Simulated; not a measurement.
# Molecular dynamics of V8F31, charge +1

The input (input.yaml):

```yaml
accuracy: low
crystal:
  lattice:
    - [-4.98406, -6.237846, 0.0]
    - [4.98406, -6.237846, 0.0]
    - [-4.291133, 0.0, 9.578847]
  atoms:
    - { symbol: V, position: [0.57193068, 0.66044893, 0.81581398], spin: 1.5 }
    - { symbol: V, position: [0.39273691, 0.33775837, 0.76567285], spin: 1.5 }
    - { symbol: V, position: [0.70189326, 0.63032479, 0.29157318], spin: 1.5 }
    - { symbol: V, position: [0.41648932, 0.384081, 0.22337227], spin: 1.5 }
    - { symbol: F, position: [0.1218745, 0.21159846, 0.14778275] }
    - { symbol: F, position: [0.09262104, 0.80958323, 0.65647362] }
    - { symbol: F, position: [0.82951486, 0.63212354, 0.73845935] }
    - { symbol: F, position: [0.4383187, 0.43609376, 0.06938193] }
    - { symbol: F, position: [0.74477387, 0.62035343, 0.43255256] }
    - { symbol: F, position: [0.35535931, 0.59769503, 0.85460583] }
    - { symbol: F, position: [0.13130791, 0.34830979, 0.8738804] }
    - { symbol: F, position: [-0.20322254, 0.99036917, 0.39934738] }
    - { symbol: F, position: [1.099563, 0.14556484, 0.6378076] }
    - { symbol: F, position: [0.97828382, 0.67143319, 0.17226494] }
    - { symbol: F, position: [0.77744133, 0.39457004, 0.1694746] }
    - { symbol: F, position: [0.26343361, 0.37582419, 0.66092068] }
    - { symbol: F, position: [0.66396478, 0.49580479, 0.88988574] }
    - { symbol: F, position: [0.18487474, 0.42725133, 0.33105901] }
    - { symbol: F, position: [0.93030617, 0.27615675, 0.39634644] }
    - { symbol: F, position: [0.75344504, 0.93693699, 0.93149731] }
    - { symbol: V, position: [0.14622649, 0.11232719, 0.77667843], spin: 1.5 }
    - { symbol: V, position: [0.86093643, 0.88391527, 0.76341295], spin: 1.5 }
    - { symbol: V, position: [0.15305295, 0.16562248, 0.29544166], spin: 1.5 }
    - { symbol: V, position: [0.91065655, 0.90210933, 0.21003011], spin: 1.5 }
    - { symbol: F, position: [0.65715398, 0.79053787, 0.19524874] }
    - { symbol: F, position: [0.60661274, 0.34526502, 0.65847129] }
    - { symbol: F, position: [0.39844607, 0.11236988, 0.67095989] }
    - { symbol: F, position: [0.87454524, 0.04660531, 0.11149527] }
    - { symbol: F, position: [0.29765222, 0.04041284, 0.37683109] }
    - { symbol: F, position: [0.89553712, 0.13001645, 0.85838319] }
    - { symbol: F, position: [0.42989597, 0.8522343, 0.95004764] }
    - { symbol: F, position: [0.52457488, 0.30807785, 0.33067503] }
    - { symbol: F, position: [0.58382459, 0.69787767, 0.65409743] }
    - { symbol: F, position: [0.42576807, 0.14394839, 0.15062044] }
    - { symbol: F, position: [0.17165851, 0.90789763, 0.2005553] }
    - { symbol: F, position: [0.78731779, 0.93814968, 0.63468013] }
    - { symbol: F, position: [0.2116023, 0.97770699, 0.86733345] }
    - { symbol: F, position: [0.45830798, 0.61112257, 0.34419468] }
    - { symbol: F, position: [0.47329789, 0.21411, 0.86307925] }
magnetization:
  spin_polarized: true
total_charge: 1
basis:
  ecutwfc: 420.0
kpoints:
  mp_grid: { grid: [1, 1, 1] }
hamiltonian:
  xc: pbe
  dispersion: d3bj
scf:
  occupations: { method: fermi_dirac, width: 0.05 }
  lower_state_search: "off"
md:
  timestep: 3.0
  n_steps: 110
  ensemble: nvt_langevin
  temperature: 1950.0
  initial_velocities: maxwell_boltzmann
  seed: 330829
  friction: 0.02
```

Run as:

```bash
$ dft run input.yaml --threads 4 --pin off --max-ram 10240MiB --backend cpu --events-out ev --progress --plain --runs-dir out
```

It goes on from the last frame of an earlier run, with new velocities.

Output, in part (step lines):

```
md step     0: t =     0.00 fs  T =  1900.0 K  F+E_penalty+E_count = -48380.08441717 eV  E_kin = 9.578166 eV  (76 SCF iters)
[... lines left out ...]
```

The steps, from the saved trajectory:

```
time (fs)  T (K)  potential energy less start (eV)
        0   1900                             0.000
        9   1996                             1.502
       18   1864                             2.424
       27   1936                             3.138
       36   1770                             4.292
       45   1851                             2.956
       54   1759                             3.664
       63   1766                             3.393
       72   1547                             4.464
       81   1810                             3.857
       90   1807                             3.816
       99   1848                             3.837
      108   1908                             2.228
      117   1814                             4.248
      126   1908                             4.302
      135   1914                             4.094
      144   1700                             5.403
      153   2023                             5.017
      162   1739                             4.647
      171   1783                             3.879
      180   1545                             3.750
      189   1567                             3.769
      198   1578                             2.820
      207   1779                             2.409
      216   1796                             3.037
      225   1777                             2.529
      234   1742                             3.808
      243   2350                             1.688
      252   1997                             1.677
      261   1466                             3.879
      270   1988                             2.639
      279   1792                             3.265
      288   1726                             3.805
      297   2083                             2.789
      306   2116                             3.913
      315   2211                             2.068
      324   1916                             4.025
```

The run went to its last step. A run of 0.33 ps of so small a system gives no equilibrium averages. No Hubbard correction was used and the magnetic state wasn't searched. Limits of this set-up: coarse k mesh, a small cell, in which the defect meets its images, a typed lattice constant that wasn't relaxed here, low accuracy level, charged cell in a uniform background, uncorrected.

Mean squared displacements from the first frame to the last, about the centre of mass: V 0.24 Å², F 1.18 Å².

Last frame:

```xyz
39
Lattice="-4.9841 -6.2378 0.0000 4.9841 -6.2378 0.0000 -4.2911 0.0000 9.5788" Properties=species:S:1:pos:R:3
V -2.397 -7.637 7.869
V -3.763 -4.454 7.237
V -1.387 -8.079 2.604
V -1.050 -4.765 2.390
F -0.460 -2.106 1.043
F 3.022 -4.129 5.629
F -4.856 -10.168 6.064
F 0.345 -5.112 1.345
F -2.284 -7.968 4.286
F -2.727 -5.858 8.500
F -2.903 -1.752 8.527
F 3.191 -3.689 3.173
F -6.286 -8.438 6.236
F -1.586 -9.917 0.122
F -2.053 -7.641 1.198
F -2.071 -4.250 6.540
F -4.032 -7.751 7.968
F -0.420 -3.367 3.339
F -4.843 -7.002 3.263
F -4.258 -10.981 8.176
V -2.591 -1.416 6.910
V -3.244 -10.971 6.679
V -1.087 -1.746 2.500
V -0.963 -10.720 1.828
F -0.039 -9.139 1.752
F -4.393 -5.735 6.337
F -4.227 -2.777 7.031
F -4.614 -5.498 1.333
F -2.646 -2.316 3.273
F -7.086 -6.096 7.498
F -1.382 -7.506 9.420
F -2.488 -5.072 3.171
F -1.759 -7.261 6.323
F -1.909 -3.795 1.240
F 2.904 -6.381 2.511
F -2.025 -9.534 7.614
F 0.878 -6.949 6.255
F -0.579 -6.609 2.957
F -4.828 -4.701 8.688
```

The run took 24 min on 4 threads of Intel(R) Xeon(R) Platinum 8259CL CPU @ 2.50GHz (Skylake/Cascade Lake), with other jobs on the host, peak memory 1.2 GiB.
